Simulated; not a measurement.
# H8N2Si2Zn: single points with varied inputs

Aim: run H8N2Si2Zn under a spread of inputs, and see what each costs and gives.

The runs use an electronic-structure code, Gaussian basis; the settings change from run to run.

## (1) The geometry

An earlier PBE0-D4 in a triple-zeta def2 set relaxation fixed the geometry.

SMILES `[NH2][Zn][N]([SiH3])[SiH3]`, 13 atoms, charge 0, spin multiplicity 1.

Atoms are counted from 1 here; the program's logs count them from 0.

Bond lengths: N1–Zn2 1.809 Å, N1–H6 1.010 Å, N1–H7 1.010 Å, Zn2–N3 1.830 Å, N3–Si4 1.722 Å, N3–Si5 1.721 Å, Si4–H8 1.491 Å, Si4–H9 1.491 Å, Si4–H10 1.491 Å, Si5–H11 1.491 Å, Si5–H12 1.491 Å, Si5–H13 1.492 Å. Angles: Zn2–N1–H6 117.0°, Zn2–N1–H7 117.0°, H6–N1–H7 108.2°, N1–Zn2–N3 175.8°, Zn2–N3–Si4 118.7°, Zn2–N3–Si5 118.1°, Si4–N3–Si5 123.2°, N3–Si4–H8 112.0°, N3–Si4–H9 108.8°, N3–Si4–H10 112.0°, H8–Si4–H9 108.4°, H8–Si4–H10 107.2°, H9–Si4–H10 108.3°, N3–Si5–H11 112.2°, N3–Si5–H12 112.2°, N3–Si5–H13 108.7°, H11–Si5–H12 107.2°, H11–Si5–H13 108.2° and more.

Geometry (Å):

| atom | x (Å) | y (Å) | z (Å) |
| --- | --- | --- | --- |
| N1 | -0.16500 | 1.94125 | -2.53722 |
| Zn2 | -0.08759 | 0.87577 | -1.07789 |
| N3 | 0.04026 | -0.29923 | 0.31958 |
| Si4 | 0.64818 | -1.88169 | 0.01569 |
| Si5 | -0.45721 | 0.23669 | 1.87776 |
| H6 | 0.43749 | 2.75212 | -2.54476 |
| H7 | -1.08274 | 2.22820 | -2.84701 |
| H8 | 1.88041 | -2.16848 | 0.80448 |
| H9 | 0.98041 | -1.99830 | -1.43264 |
| H10 | -0.34783 | -2.93797 | 0.35470 |
| H11 | 0.65488 | 0.19230 | 2.86961 |
| H12 | -1.57135 | -0.58794 | 2.42662 |
| H13 | -0.92989 | 1.64731 | 1.77108 |

## (2) r2SCANh/6-31G*

Options: D3(BJ) dispersion, the search for lower states set to light.

Contents of in.yaml:

```yaml
crystal:
  periodic: [false, false, false]
  atoms:
    - {symbol: N, position_ang: [-0.165003, 1.941247, -2.537221]}
    - {symbol: Zn, position_ang: [-0.087594, 0.875766, -1.077887]}
    - {symbol: N, position_ang: [0.040259, -0.299232, 0.319581]}
    - {symbol: Si, position_ang: [0.648184, -1.881689, 0.015690]}
    - {symbol: Si, position_ang: [-0.457208, 0.236689, 1.877762]}
    - {symbol: H, position_ang: [0.437489, 2.752119, -2.544763]}
    - {symbol: H, position_ang: [-1.082744, 2.228198, -2.847007]}
    - {symbol: H, position_ang: [1.880412, -2.168479, 0.804481]}
    - {symbol: H, position_ang: [0.980412, -1.998296, -1.432641]}
    - {symbol: H, position_ang: [-0.347831, -2.937973, 0.354698]}
    - {symbol: H, position_ang: [0.654884, 0.192296, 2.869609]}
    - {symbol: H, position_ang: [-1.571350, -0.587937, 2.426620]}
    - {symbol: H, position_ang: [-0.929891, 1.647310, 1.771080]}
basis:
  gaussian: {orbitals: "6-31G*"}
hamiltonian: {xc: {name: r2SCANh}, dispersion: d3bj}
scf: {lower_state_search: light}
```

Launch:

```sh
$ dft run in.yaml --threads 4 --pin off --events-out ev --progress --plain --max-ram 11315MiB
```

Log:

```text
Warning: the engine holds no damping parameters fitted to this dispersion correction and functional, so the run takes those fitted to r2scanh beside the three-body term, which d3bj leaves out (hamiltonian.dispersion, under Limitations)
Functional definition: r2SCANh
  name "r2SCANh"
  cite "Bursch, Neugebauer, Ehlert & Grimme, J. Chem. Phys. 156, 134105 (2022) doi:10.1063/5.0086040"
  cite "Furness, Kaplan, Ning, Perdew & Sun, J. Phys. Chem. Lett. 11, 8208 (2020) doi:10.1021/acs.jpclett.0c02405"
  cite "Furness, Kaplan, Ning, Perdew & Sun, J. Phys. Chem. Lett. 11, 9248 (2020) doi:10.1021/acs.jpclett.0c03077"
  parent r2scan
  parameter a = 0.1
  parameter k0 = 0.174
  parameter k1 = 0.065
  parameter a1 = 4.9479
  exchange = (1 - a)*r2scan_x(k0 = k0, k1 = k1, a1 = a1) + a*exact_x
  correlation = r2scan_c
1186 factors; integrals over basis functions are off by at most 8.6e-4 eV
mean field evaluation 1: about -67257.9140 eV, gradient 9.0e1 eV
mean field evaluation 2: about -67209.2799 eV, gradient 1.6e2 eV
mean field evaluation 4: about -67272.6618 eV, gradient 7.9e0 eV
mean field evaluation 8: about -67272.8440 eV, gradient 8.0e-1 eV
mean field evaluation 16: about -67272.8454 eV, gradient 8.8e-5 eV
mean field -67272.84541807 eV, -2472.2314699417 hartree, gradient 8.8e-5 eV, S^2 0.000000; 0 other end points of the search recorded, 0 dependent functions left out
reference -67272.84543358 eV, -2472.2314705117 hartree; 40, 40 occupied and 80, 80 virtual orbitals, 1186 factors
Total energy: -67272.94754020 eV, -2472.2352228607 hartree
```

It took 3.6 s on 4 threads of Arm Neoverse V1, shared host.

## (3) wB97X/6-31G*

Options: multiplicity 3, restricted open-shell orbitals.

in.yaml: that of step 2 with these lines changed.

```diff
@@ -18,3 +18,4 @@
   gaussian: {orbitals: "6-31G*"}
-hamiltonian: {xc: {name: r2SCANh}, dispersion: d3bj}
-scf: {lower_state_search: light}
+magnetization: {spin_polarized: false, initial_magnetization: 2}
+hamiltonian: {xc: {name: wB97X}}
+output: {forces: true}
```

Launched as before.

Log, shortened:

```text
Functional definition: wB97X
  name "wB97X"
  cite "Chai & Head-Gordon, J. Chem. Phys. 128, 084106 (2008) doi:10.1063/1.2834918"
  cite "Becke, J. Chem. Phys. 107, 8554 (1997) doi:10.1063/1.475007"
[...]
  # The coefficients of nought are those of the uniform gas.
[...]
      + exact_x_lr(omega)
[...]
      + integral(e_c_pw_opposite_spin*poly(b97_u_opposite, 1, cos1, cos2, cos3, cos4))
1186 factors; integrals over basis functions are off by at most 8.6e-4 eV
321 factors; integrals over basis functions are off by at most 1.4e-5 eV
[...]
mean field -67272.06374988 eV, -2472.2027441654 hartree, gradient 1.8e-5 eV, S^2 2.000000; 9 other end points of the search recorded, 0 dependent functions left out
[...]
reference -67272.06372446 eV, -2472.2027432313 hartree; 41, 39 occupied and 79, 81 virtual orbitals, 1186 factors
Total energy: -67272.06372446 eV, -2472.2027432313 hartree
[...]
Atom 3 at     0.648184    -1.881689     0.015690 Å, force    -0.070629     0.025130     0.308167 eV/Å
Atom 4 at    -0.457208     0.236689     1.877762 Å, force    -0.008684    -0.032833     0.103062 eV/Å
Atom 5 at     0.437489     2.752119    -2.544763 Å, force     1.031263     0.866147    -0.509703 eV/Å
Atom 6 at    -1.082744     2.228198    -2.847007 Å, force    -1.089934     0.134657    -0.930557 eV/Å
Atom 7 at     1.880412    -2.168479     0.804481 Å, force     0.061653    -0.080104    -0.051575 eV/Å
Atom 8 at     0.980412    -1.998296    -1.432641 Å, force     0.029387    -0.020251    -0.108566 eV/Å
Atom 9 at    -0.347831    -2.937973     0.354698 Å, force     0.020709    -0.094770    -0.058931 eV/Å
Atom 10 at     0.654884     0.192296     2.869609 Å, force     0.009617     0.013019     0.054627 eV/Å
Atom 11 at    -1.571350    -0.587937     2.426620 Å, force    -0.033580    -0.001475     0.045662 eV/Å
Atom 12 at    -0.929891     1.647310     1.771080 Å, force    -0.016180     0.025549     0.035045 eV/Å
Dipole moment:    -0.006864     0.550198    -0.919257 e Å
```

Wall time 29 s (4 threads of Arm Neoverse V1, shared host); peak memory 0.88 GiB.

Largest force 2.772 eV/Å, dipole 5.15 D.

## (4) wB97/x2c-TZVPPall

This run has a grid of angular degree 23.

in.yaml: that of step 3 with these lines changed.

```diff
@@ -17,5 +17,4 @@
 basis:
-  gaussian: {orbitals: "6-31G*"}
-magnetization: {spin_polarized: false, initial_magnetization: 2}
-hamiltonian: {xc: {name: wB97X}}
+  gaussian: {orbitals: x2c-TZVPPall, final_grid: {core_spheres: 8, valence_spheres: 7, degree: 23}}
+hamiltonian: {xc: {name: wB97}}
 output: {forces: true}
```

Launched as before.

Log, shortened:

```text
Functional definition: wB97
  name "wB97"
  cite "Chai & Head-Gordon, J. Chem. Phys. 128, 084106 (2008) doi:10.1063/1.2834918"
  cite "Becke, J. Chem. Phys. 107, 8554 (1997) doi:10.1063/1.475007"
[...]
  # The coefficients of nought are those of the uniform gas.
[...]
      + integral(e_c_pw_opposite_spin*poly(b97_u_opposite, 1, cos1, cos2, cos3, cos4))
1875 factors; their error is unknown
532 factors; integrals over basis functions are off by at most 2.7e-5 eV
[...]
mean field -67777.00908196 eV, -2490.7591428552 hartree, gradient 1.3e-5 eV, S^2 0.000000; 0 other end points of the search recorded, 0 dependent functions left out
[...]
reference -67777.00906834 eV, -2490.7591423547 hartree; 40, 40 occupied and 282, 282 virtual orbitals, 1875 factors
Total energy: -67777.00906834 eV, -2490.7591423547 hartree
Relativity: scalar
[...]
Atom 3 at     0.648184    -1.881689     0.015690 Å, force     0.061646    -0.151857    -0.049197 eV/Å
Atom 4 at    -0.457208     0.236689     1.877762 Å, force    -0.048831     0.054910     0.149879 eV/Å
Atom 5 at     0.437489     2.752119    -2.544763 Å, force    -0.032185    -0.058261    -0.004438 eV/Å
Atom 6 at    -1.082744     2.228198    -2.847007 Å, force     0.059384    -0.026973     0.014161 eV/Å
Atom 7 at     1.880412    -2.168479     0.804481 Å, force    -0.078397     0.024525    -0.039072 eV/Å
Atom 8 at     0.980412    -1.998296    -1.432641 Å, force    -0.016673     0.001044     0.084097 eV/Å
Atom 9 at    -0.347831    -2.937973     0.354698 Å, force     0.055721     0.070063    -0.011392 eV/Å
Atom 10 at     0.654884     0.192296     2.869609 Å, force    -0.062942    -0.004708    -0.063557 eV/Å
Atom 11 at    -1.571350    -0.587937     2.426620 Å, force     0.070123     0.042228    -0.037302 eV/Å
Atom 12 at    -0.929891     1.647310     1.771080 Å, force     0.024216    -0.075863     0.010935 eV/Å
Dipole moment:    -0.090838     0.323640    -0.104468 e Å
```

It took 5.5 s on 4 threads of Arm Neoverse V1, shared host; peak memory 0.83 GiB.

Largest force 0.455 eV/Å, dipole 1.69 D.

## (5) revPBE/cc-pVTZ

This run has D4 dispersion, high accuracy.

in.yaml: that of step 4 with these lines changed.

```diff
@@ -17,4 +17,4 @@
 basis:
-  gaussian: {orbitals: x2c-TZVPPall, final_grid: {core_spheres: 8, valence_spheres: 7, degree: 23}}
-hamiltonian: {xc: {name: wB97}}
-output: {forces: true}
+  gaussian: {orbitals: cc-pVTZ}
+hamiltonian: {xc: {name: revPBE}, dispersion: d4}
+accuracy: high
```

The command is unchanged.

Log:

```text
Functional definition: revPBE
  name "revPBE"
  cite "Zhang & Yang, Phys. Rev. Lett. 80, 890 (1998) doi:10.1103/PhysRevLett.80.890"
  cite "Perdew, Burke & Ernzerhof, Phys. Rev. Lett. 77, 3865 (1996) doi:10.1103/PhysRevLett.77.3865"
  parameter kappa = 1.245
  parameter beta = 0.06672455060314922
  exchange = pbe_x(kappa = kappa, mu = beta*pi^2/3)
  correlation = pbe_c(beta = beta)
5538 factors; integrals over basis functions are off by at most 2.1e-8 eV
mean field evaluation 1: about -67258.8490 eV, gradient 1.2e2 eV
mean field evaluation 2: about -67143.0821 eV, gradient 2.5e2 eV
mean field evaluation 4: about -67281.7119 eV, gradient 1.6e1 eV
mean field evaluation 8: about -67282.2372 eV, gradient 2.7e-1 eV
mean field evaluation 16: about -67282.2309 eV, gradient 9.5e-5 eV
mean field -67282.23093426 eV, -2472.5763813000 hartree, gradient 8.0e-8 eV, S^2 0.000000; 0 other end points of the search recorded, 0 dependent functions left out
reference -67282.23094125 eV, -2472.5763815570 hartree; 40, 40 occupied and 268, 268 virtual orbitals, 5538 factors
Total energy: -67283.11912822 eV, -2472.6090218261 hartree
```

Run time: 29 s. Hardware: 4 threads of Arm Neoverse V1, shared host; peak memory 2.8 GiB.

(Part 1 of 2 ends here.)
